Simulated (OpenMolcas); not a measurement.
# Os²⁺ among point charges: CASSCF and CASPT2 levels and susceptibility, part 2 of 2

Aim: the splitting of the states of Os²⁺ in the field of 4 point charges, its lowest levels with spin-orbit coupling and its magnetic susceptibility.

OpenMolcas 26.06; ANO-RCC-VDZP, DKH2, active space 6 electrons in 5 orbitals (5d), orbitals: per spin and parity. Surroundings: 4 point charges of -0.98 e arranged as a tetrahedron (Td), 2.05 Å from the ion. Earlier steps stand in the parts before.

## 7. CASPT2: IPEA 0.25, imaginary shift 0.1 (closed shells correlated: 4f 5s 5p)

File a.inp:

```
>>> COPY JOB001 $Project.JobIph
&CASPT2
Multistate=5 1 2 3 4 5
NoMult
Frozen=23
IPEA=0.25
Imaginary=0.1
MaxIter=60
WThr=0.0 0.3 0.05
PrWF=0.5
NoMix
>>> COPY JOB002 $Project.JobIph
&CASPT2
Multistate=45 1 2 3 4 5 6 7 8 9 10 11 12 13 14 15 16 17 18 19 20 21 22
23 24 25 26 27 28 29 30 31 32 33 34 35 36 37 38 39 40 41 42 43 44 45
NoMult
Frozen=23
IPEA=0.25
Imaginary=0.1
MaxIter=60
WThr=0.0 0.3 0.05
PrWF=0.5
NoMix
>>> COPY JOB003 $Project.JobIph
&CASPT2
Multistate=50 1 2 3 4 5 6 7 8 9 10 11 12 13 14 15 16 17 18 19 20 21 22
23 24 25 26 27 28 29 30 31 32 33 34 35 36 37 38 39 40 41 42 43 44 45 46
47 48 49 50
NoMult
Frozen=23
IPEA=0.25
Imaginary=0.1
MaxIter=60
WThr=0.0 0.3 0.05
PrWF=0.5
NoMix
```

What it wrote:

```text
Orbital specifications:
      -----------------------

      Symmetry species                           1
                                                 a
      Frozen orbitals                           23
      Inactive orbitals                         11
      Active orbitals                            5
      Secondary orbitals                        29
      Deleted orbitals                           0
      Number of basis functions                 68
Type of calculation                        SS-CASPT2
      Fock operator                              state-specific
      IPEA shift                                 0.25
      Real shift                                 0.00
      Imaginary shift                            0.10
      The input orbitals will be transformed to quasi-canonical
Reference energy:      -17238.7967939527
      E2 (Non-variational):      -0.7480813421
      Shift correction:          -0.0001905235
      E2 (Variational):          -0.7482718655
      Total energy:          -17239.5450658183
      Residual norm:              0.0000000703
      Reference weight:           0.92008
      Contributions to the CASPT2 correlation energy
      Active & Virtual Only:         -0.0667610511
      One Inactive Excited:          -0.1903845305
      Two Inactive Excited:          -0.4909357606
Reference energy:      -17238.7967939527
      E2 (Non-variational):      -0.7481349684
      Shift correction:          -0.0001976517
      E2 (Variational):          -0.7483326201
      Total energy:          -17239.5451265728
      Residual norm:              0.0000000793
      Reference weight:           0.91990
      Contributions to the CASPT2 correlation energy
      Active & Virtual Only:         -0.0668156964
      One Inactive Excited:          -0.1903835174
      Two Inactive Excited:          -0.4909357546
::    CASPT2 Root  1     Total energy: -17239.54506582
::    CASPT2 Root  2     Total energy: -17239.54512657
::    CASPT2 Root  3     Total energy: -17239.53287779
::    CASPT2 Root  4     Total energy: -17239.53289781
::    CASPT2 Root  5     Total energy: -17239.53231947
Orbital specifications:
      -----------------------

      Symmetry species                           1
                                                 a
      Frozen orbitals                           23
      Inactive orbitals                         11
      Active orbitals                            5
      Secondary orbitals                        29
      Deleted orbitals                           0
      Number of basis functions                 68
Type of calculation                        SS-CASPT2
      Fock operator                              state-specific
      IPEA shift                                 0.25
      Real shift                                 0.00
      Imaginary shift                            0.10
      The input orbitals will be transformed to quasi-canonical
Reference energy:      -17238.7313524559
      E2 (Non-variational):      -0.7487606530
      Shift correction:          -0.0001745176
      E2 (Variational):          -0.7489351707
      Total energy:          -17239.4802876265
      Residual norm:              0.0000001908
      Reference weight:           0.92063
      Contributions to the CASPT2 correlation energy
      Active & Virtual Only:         -0.0675912876
      One Inactive Excited:          -0.1901635505
      Two Inactive Excited:          -0.4910058150
Reference energy:      -17238.7313524559
      E2 (Non-variational):      -0.7487157015
      Shift correction:          -0.0001722187
      E2 (Variational):          -0.7488879202
      Total energy:          -17239.4802403761
      Residual norm:              0.0000001506
      Reference weight:           0.92069
      Contributions to the CASPT2 correlation energy
      Active & Virtual Only:         -0.0675656696
      One Inactive Excited:          -0.1901434258
      Two Inactive Excited:          -0.4910066062
::    CASPT2 Root  1     Total energy: -17239.48028763
::    CASPT2 Root  2     Total energy: -17239.48024038
::    CASPT2 Root  3     Total energy: -17239.48024651
::    CASPT2 Root  4     Total energy: -17239.47430837
::    CASPT2 Root  5     Total energy: -17239.47417713
::    CASPT2 Root  6     Total energy: -17239.47093920
::    CASPT2 Root  7     Total energy: -17239.47101960
::    CASPT2 Root  8     Total energy: -17239.47095775
::    CASPT2 Root  9     Total energy: -17239.47332751
::    CASPT2 Root 10     Total energy: -17239.47327254
::    CASPT2 Root 11     Total energy: -17239.47323959
::    CASPT2 Root 12     Total energy: -17239.46769900
::    CASPT2 Root 13     Total energy: -17239.46178203
::    CASPT2 Root 14     Total energy: -17239.46172035
::    CASPT2 Root 15     Total energy: -17239.46181222
::    CASPT2 Root 16     Total energy: -17239.46249365
::    CASPT2 Root 17     Total energy: -17239.46044749
::    CASPT2 Root 18     Total energy: -17239.46034422
::    CASPT2 Root 19     Total energy: -17239.46051965
::    CASPT2 Root 20     Total energy: -17239.45751580
::    CASPT2 Root 21     Total energy: -17239.45697965
::    CASPT2 Root 22     Total energy: -17239.45631104
::    CASPT2 Root 23     Total energy: -17239.45631820
::    CASPT2 Root 24     Total energy: -17239.45627732
::    CASPT2 Root 25     Total energy: -17239.44956495
::    CASPT2 Root 26     Total energy: -17239.44961230
::    CASPT2 Root 27     Total energy: -17239.44946476
::    CASPT2 Root 28     Total energy: -17239.44823307
::    CASPT2 Root 29     Total energy: -17239.44841358
::    CASPT2 Root 30     Total energy: -17239.44846422
Orbital specifications:
      -----------------------

      Symmetry species                           1
                                                 a
      Frozen orbitals                           23
      Inactive orbitals                         11
      Active orbitals                            5
      Secondary orbitals                        29
      Deleted orbitals                           0
      Number of basis functions                 68
Type of calculation                        SS-CASPT2
      Fock operator                              state-specific
      IPEA shift                                 0.25
      Real shift                                 0.00
      Imaginary shift                            0.10
      The input orbitals will be transformed to quasi-canonical
Reference energy:      -17238.6953164394
      E2 (Non-variational):      -0.7505767603
      Shift correction:          -0.0001795873
      E2 (Variational):          -0.7507563476
      Total energy:          -17239.4460727870
      Residual norm:              0.0000001605
      Reference weight:           0.91976
      Contributions to the CASPT2 correlation energy
      Active & Virtual Only:         -0.0678275165
      One Inactive Excited:          -0.1928154365
      Two Inactive Excited:          -0.4899338072
Reference energy:      -17238.6953164394
      E2 (Non-variational):      -0.7503420535
      Shift correction:          -0.0001824761
      E2 (Variational):          -0.7505245296
      Total energy:          -17239.4458409689
      Residual norm:              0.0000001632
      Reference weight:           0.91979
      Contributions to the CASPT2 correlation energy
      Active & Virtual Only:         -0.0677400472
      One Inactive Excited:          -0.1927118608
      Two Inactive Excited:          -0.4898901455
::    CASPT2 Root  1     Total energy: -17239.44607279
::    CASPT2 Root  2     Total energy: -17239.44584097
::    CASPT2 Root  3     Total energy: -17239.44587259
::    CASPT2 Root  4     Total energy: -17239.44631586
::    CASPT2 Root  5     Total energy: -17239.44615845
::    CASPT2 Root  6     Total energy: -17239.43960536
::    CASPT2 Root  7     Total energy: -17239.44249079
::    CASPT2 Root  8     Total energy: -17239.44225709
::    CASPT2 Root  9     Total energy: -17239.44222314
::    CASPT2 Root 10     Total energy: -17239.43992666
::    CASPT2 Root 11     Total energy: -17239.43802191
::    CASPT2 Root 12     Total energy: -17239.43791741
::    CASPT2 Root 13     Total energy: -17239.43800757
::    CASPT2 Root 14     Total energy: -17239.42908339
::    CASPT2 Root 15     Total energy: -17239.42906219
::    CASPT2 Root 16     Total energy: -17239.42903929
::    CASPT2 Root 17     Total energy: -17239.43172944
::    CASPT2 Root 18     Total energy: -17239.43155918
::    CASPT2 Root 19     Total energy: -17239.42542539
::    CASPT2 Root 20     Total energy: -17239.41837854
::    CASPT2 Root 21     Total energy: -17239.41883794
::    CASPT2 Root 22     Total energy: -17239.41893153
::    CASPT2 Root 23     Total energy: -17239.42175002
::    CASPT2 Root 24     Total energy: -17239.42144229
::    CASPT2 Root 25     Total energy: -17239.40910789
::    CASPT2 Root 26     Total energy: -17239.40776472
::    CASPT2 Root 27     Total energy: -17239.40788673
::    CASPT2 Root 28     Total energy: -17239.40811255
::    CASPT2 Root 29     Total energy: -17239.39785062
::    CASPT2 Root 30     Total energy: -17239.39801014
```

This run: 33 s of run time, 1 thread, shared host.

SS-CASPT2: lowest energy less the reference's lowest, -0.7483 hartree; reference weights 0.899 to 0.921.

States without spin-orbit coupling:

```tsv
state	degeneracy	E (cm-1)	free-ion L (%)
5E	2	0	D (100)
5T2	3	2721	D (100)
3T1	3	14230	H (72)
3E	2	15551	H (97)
3T1	3	15762	H (44)
3T2	3	16268	H (70)
3A2	1	16987	F (100)
3A1	1	18129	G (100)
3T1	3	18288	H (65)
3T2	3	18581	F (61)
3E	2	19281	G (93)
3T1	3	19488	G (66)
3T1	3	20971	F (40)
3T2	3	21229	G (87)
1T2	3	21724	I (71)
1E	2	21759	I (89)
3E	2	22554	D (96)
1T2	3	22556	G (54)
1A1	1	23082	I (54)
1A2	1	23153	I (100)
3T2	3	23474	D (97)
1T1	3	23509	I (61)
1E	2	24900	G (94)
1T2	3	25467	I (83)
```

With spin-orbit coupling:

```
E (cm-1)  Degeneracy  Label  2S+1
       0           1     A1     5
     180           3     T1     5
     250           2      E     5
     700           3     T2     5
    3860           1     A2     5
    4740           3     T2     5
    5460           2      E     5
    6110           3     T1     5
    6510           3     T2     5
    8260           3     T1     5
    8590           1     A1     5
   13500           3     T2     3
   14410           2      E     3
   15080           3     T1     3
   15350           1     A1     3
   16920           3     T2     3
   17020           2      E     3
   17640           3     T1     3
   17670           3     T2     3
   17710           1     A1     3
   17720           2      E     3
   17800           3     T1     3
   18170           1     A2     3
   18290           3     T1     3
```

Powder χT (cm³ K/mol): 0.08 at 2 K, 0.20 at 5 K, 0.40 at 10 K, 0.81 at 20 K, 2.01 at 50 K, 3.53 at 100 K, 4.22 at 150 K, 4.52 at 200 K, 4.69 at 250 K, 4.80 at 300 K.

## 8. The methods side by side

A. CASSCF
B. SS-CASPT2, IPEA 0.25, imaginary shift 0.1 (closed shells correlated: 4f 5s 5p)

```tsv
method	ground state	first state of that spin (cm-1)	first gap with spin-orbit (cm-1)	χT at 300 K
A	5E	5T2 2863	182.8	4.77
B	5E	5T2 2721	182.7	4.80
```

## 9. Summary of results

What follows sums up all 2 parts.

```
                                            quantity                                                                           value
                                              method  SS-CASPT2, IPEA 0.25, imaginary shift 0.1 (closed shells correlated: 4f 5s 5p)
                              spin-free ground state                                                  5E, 2-fold in its orbital part
first state of the same spin within the active space                                                                5T2 at 2720 cm⁻¹
                                        lowest level                                                                       1-fold A1
                                          next level                                                                      182.7 cm⁻¹
                                         χT at 300 K                                                                  4.80 cm³ K/mol
                           effective moment at 300 K                                                                         6.20 μB
```

Cost by method:

```tsv
method	time of its own steps	time with the reference
A. CASSCF	26 s	26 s
B. SS-CASPT2, IPEA 0.25, imaginary shift 0.1, +4f 5s 5p	33 s	59 s
```

Times are of one thread on a shared host.

The spin-free ground state (5E) comes to 100 % from free-ion D terms and keeps the highest spin of the shell. χT at 300 K is 4.80, against 3.01 cm³ K/mol for the spin alone, so orbital moment adds to it. An active space of the d shell alone favours high spin; real ions in strong fields can be low spin. CASPT2 does not keep the components of a term degenerate, and the means are used. An orbital doublet at a regular site is open to a Jahn-Teller distortion, which this geometry leaves out. The field of point charges can differ much from that of real complexes. This is an electrostatic model: the charges have no orbitals.

Run times: of two timed runs behind this, the shorter took 26 s of wall time and the longer 33 s, on one thread (processor not recorded). Launch command: `OMP_NUM_THREADS=1 MOLCAS_MEM=1689 MOLCAS_PROJECT=a pymolcas a.inp > a.log`.
